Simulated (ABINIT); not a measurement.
The system is BaGaGeH.

```xyz
4
Lattice="4.3344 0.0000 0.0000 -2.1672 3.7537 0.0000 0.0000 0.0000 5.1895" Properties=species:S:1:pos:R:3 pbc="T T T"
Ba    0.0000    0.0000    0.0000
Ge    0.0000    2.5025    2.3026
Ga    2.1672    1.2512    2.8189
H     2.1672    1.2512    4.5304
```

```yaml
Program: ABINIT 10.8.3 (patched build)
Task: single point
Functional: PBE
Potentials_or_basis: JTH PAW PBE v2.0
Cutoff: 680 eV
k_mesh: 7 × 7 × 5
Occupations: fermi-dirac, width 0.05 eV
Spin: no spin polarisation
```

On this cell: pressure 1.7 GPa; largest force 0.179 eV/Å; band gap on the k mesh 0.53 eV, direct.

The same run follows on a disturbed copy (atoms moved at random, drawn with an rms of 0.05 Å):

```xyz
4
Lattice="4.3344 0.0000 0.0000 -2.1672 3.7537 0.0000 0.0000 0.0000 5.1895" Properties=species:S:1:pos:R:3 pbc="T T T"
Ba    0.0300   -0.0227    0.0011
Ge   -0.0105    2.5051    2.3143
Ga    2.1685    1.2603    2.8085
H     2.1617    1.2776    4.5512
```

Problem. What changes?

Solution. The energy moves by +1.1 meV/atom; pressure 1.6 GPa; largest force 0.209 eV/Å; band gap on the k mesh 0.48 eV, direct.

Forces in eV/Å, atoms in the order of the input:
```
Ba  -0.125  0.146 -0.081
Ge   0.121  0.034 -0.045
Ga  -0.047 -0.073  0.094
H    0.051 -0.107  0.031
```

Stress tensor (GPa, compression positive):
```
 1.59  0.19 -0.05
 0.19  1.88 -0.01
-0.05 -0.01  1.28
```

Caveats: this set's barium file shifts pressures by 1.5 GPa and gaps by 0.1 eV against other sets; spin-orbit coupling is left out, which moves the levels of the heavy elements; an odd mesh through Γ misses points on the zone boundary, where band edges often lie.

Run times: of two timed runs behind this (PBE single point; inputs of 4 atoms), the shorter took 2 min of wall time and the longer 7.1 min, on one thread of Arm Neoverse V1. Launch command: `abinit run.abi > log 2>&1`. The hosts were shared with other jobs, which can slow a run.
